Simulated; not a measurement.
Debugging a band structure of Mg3CdO4, space group Pm-3m (Python API).

The script, `bands_mg3cdo4.py`:
```python
"""Band structure of Mg3CdO4."""

from collections import Counter
import json

import dft as az
import matplotlib.pyplot as plt
import numpy as np
from pymatgen.core import Lattice, Structure
from pymatgen.io.ase import AseAtomsAdaptor

pmg_structure = Structure(
    Lattice([(4.446641, 0.0, 0.0), (0.0, 4.446641, 0.0), (0.0, 0.0, 4.446641)]),
    ["Mg", "Mg", "Mg", "Cd", "O", "O", "O", "O"],
    [
        (0.0, 0.5, 0.5),
        (0.5, 0.0, 0.5),
        (0.5, 0.5, 0.0),
        (0.0, 0.0, 0.0),
        (0.5, 0.0, 0.0),
        (0.5, 0.5, 0.5),
        (0.0, 0.0, 0.5),
        (0.0, 0.5, 0.0),
    ],
)
cell = az.Crystal.from_ase(AseAtomsAdaptor.get_atoms(pmg_structure))

# vertices of the path, as fractions of the reciprocal vectors
path = [
    ("G", (0.0, 0.0, 0.0)),
    ("X", (0.0, 0.5, 0.0)),
    ("M", (0.5, 0.5, 0.0)),
    ("G", (0.0, 0.0, 0.0)),
    ("R", (0.5, 0.5, 0.5)),
    ("X", (0.0, 0.5, 0.0)),
]
calc = (
    cell.calculation()
    .basis(450)
    .functional("pbesol")
    .kpoints(mesh=(4, 4, 4))
    .scf(tolerance=1e-08, max_iterations=85)
    .occupations("fixed")
    .mixing("anderson", beta=1.5, ndim=1)
    .band_structure([point for _, point in path], intervals=8)
    .scf(extra_bands=10)
    .stress()
)
result = calc.run(events_out="events.ndjson")
report = result.report
with open("events.ndjson") as stream:
    kinds = Counter(json.loads(line)["event"] for line in stream)
print("events:", {kind: kinds[kind] for kind in ("scf_iter", "scf_done", "notice", "finished")})

for key in ("converged", "n_iterations", "n_electrons", "n_kpoints", "n_pw", "n_symmetry_ops", "free_energy_ev", "fermi_energy_ev"):
    print(f"{key:18s} {report[key]}")

# pressure is a third of the trace
stress = np.array(report["stress_gpa"])
print(f"pressure {np.trace(stress) / 3:.3f} GPa")
print("stress tensor, GPa, positive in compression")
print(np.round(stress, 3) + 0.0)

bands = result.band_structure()
fermi = bands.fermi_energy_ev
print(f"zero of the bands: {fermi:.3f} eV, the Fermi level found on the SCF mesh")
reciprocal = 2 * np.pi * np.linalg.inv(result.lattice.cell_ang).T
steps = np.linalg.norm(np.diff(bands.kpoints_frac @ reciprocal, axis=0), axis=1)
distance = np.concatenate([[0], np.cumsum(steps)])
fig, ax = plt.subplots(figsize=(5, 4))
for channel, colour in zip(bands.channels, ("C0", "C3")):
    ax.plot(distance, channel.eigenvalues_ev - fermi, colour, lw=1)
ax.set_xticks(distance[::8], [label for label, _ in path])
ax.set(ylim=(-6, 6), ylabel="E - E_F (eV)", xlim=(0, distance[-1]))
ax.grid(axis="x")
fig.savefig("bands.png", dpi=100)
first = bands.channels[0].eigenvalues_ev - fermi
near = np.argsort(np.abs(first.mean(axis=0)))[:4]
for band in sorted(near):
    print(f"band {band + 1}: {first[:, band].min():.3f} to {first[:, band].max():.3f} eV")
```

```console
$ python bands_mg3cdo4.py
Traceback (most recent call last):
  File "bands_mg3cdo4.py", line 49, in <module>
    result = calc.run(events_out="events.ndjson")
  ...
dft.RefusalError: invalid value for `scf.mixing.beta`: must be finite and in (0, 1]; got 1.5
$ echo $?
1
```
(Library frames cut from the traceback.)

Find the fault and give the corrected script.

The fault: the mixing step is too large. The correction:

```diff
--- before
+++ after
@@ -43,3 +43,2 @@
     .occupations("fixed")
-    .mixing("anderson", beta=1.5, ndim=1)
     .band_structure([point for _, point in path], intervals=8)
```

The mended script runs so:

```console
$ python bands_mg3cdo4.py
DeckWarning: output.stress: scf.convergence.dr2_threshold = 1e-8 eV is looser than the 8e-10 eV advised for a printed stress (1e-10 eV for each atom of the cell: 8). What an SCF threshold leaves in a stress goes as its square root, and in the free energy as the threshold itself, and one threshold admits the most on a small cell: of the crystals measured, under no hybrid functional and no lock of the moments, on runs that ended without the residual-converged pass, on stresses that held no [...]
events: {'scf_iter': 8, 'scf_done': 1, 'notice': 2, 'finished': 1}
converged          True
n_iterations       8
n_electrons        74.0
n_kpoints          10
n_pw               1935
n_symmetry_ops     48
free_energy_ev     -16171.13994748874
fermi_energy_ev    9.934048380176147
pressure -5.287 GPa
stress tensor, GPa, positive in compression
[[-5.287  0.     0.   ]
 [ 0.    -5.287  0.   ]
 [ 0.     0.    -5.287]]
zero of the bands: 9.934 eV, the Fermi level found on the SCF mesh
band 34: -2.902 to -1.974 eV
band 35: -2.677 to -1.786 eV
band 36: -2.228 to 0.000 eV
band 37: -2.141 to 0.000 eV
```
(Warnings from the package without file and line, shortened.)

Absolute energies stand on the zero of these potentials, so only differences at equal settings mean something. A total without «per atom» is that of the cell as typed. Under fixed occupations the level called the Fermi level is the highest filled one on the SCF mesh; off the mesh a filled band can lie a little above it. The zero of the levels is a convention of the potentials, so an absolute Fermi energy is no work function. At these settings the cell as given stands under about -5 GPa, so it isn't at this functional's equilibrium volume. The structure comes from a database of computed cells and needn't be a stable or known phase. Levels are Kohn-Sham eigenvalues on this mesh, without spin-orbit coupling. Wall time of the script: 15 s on 1 thread of Arm Neoverse N1, on a shared host, peak memory 0.5 GiB.
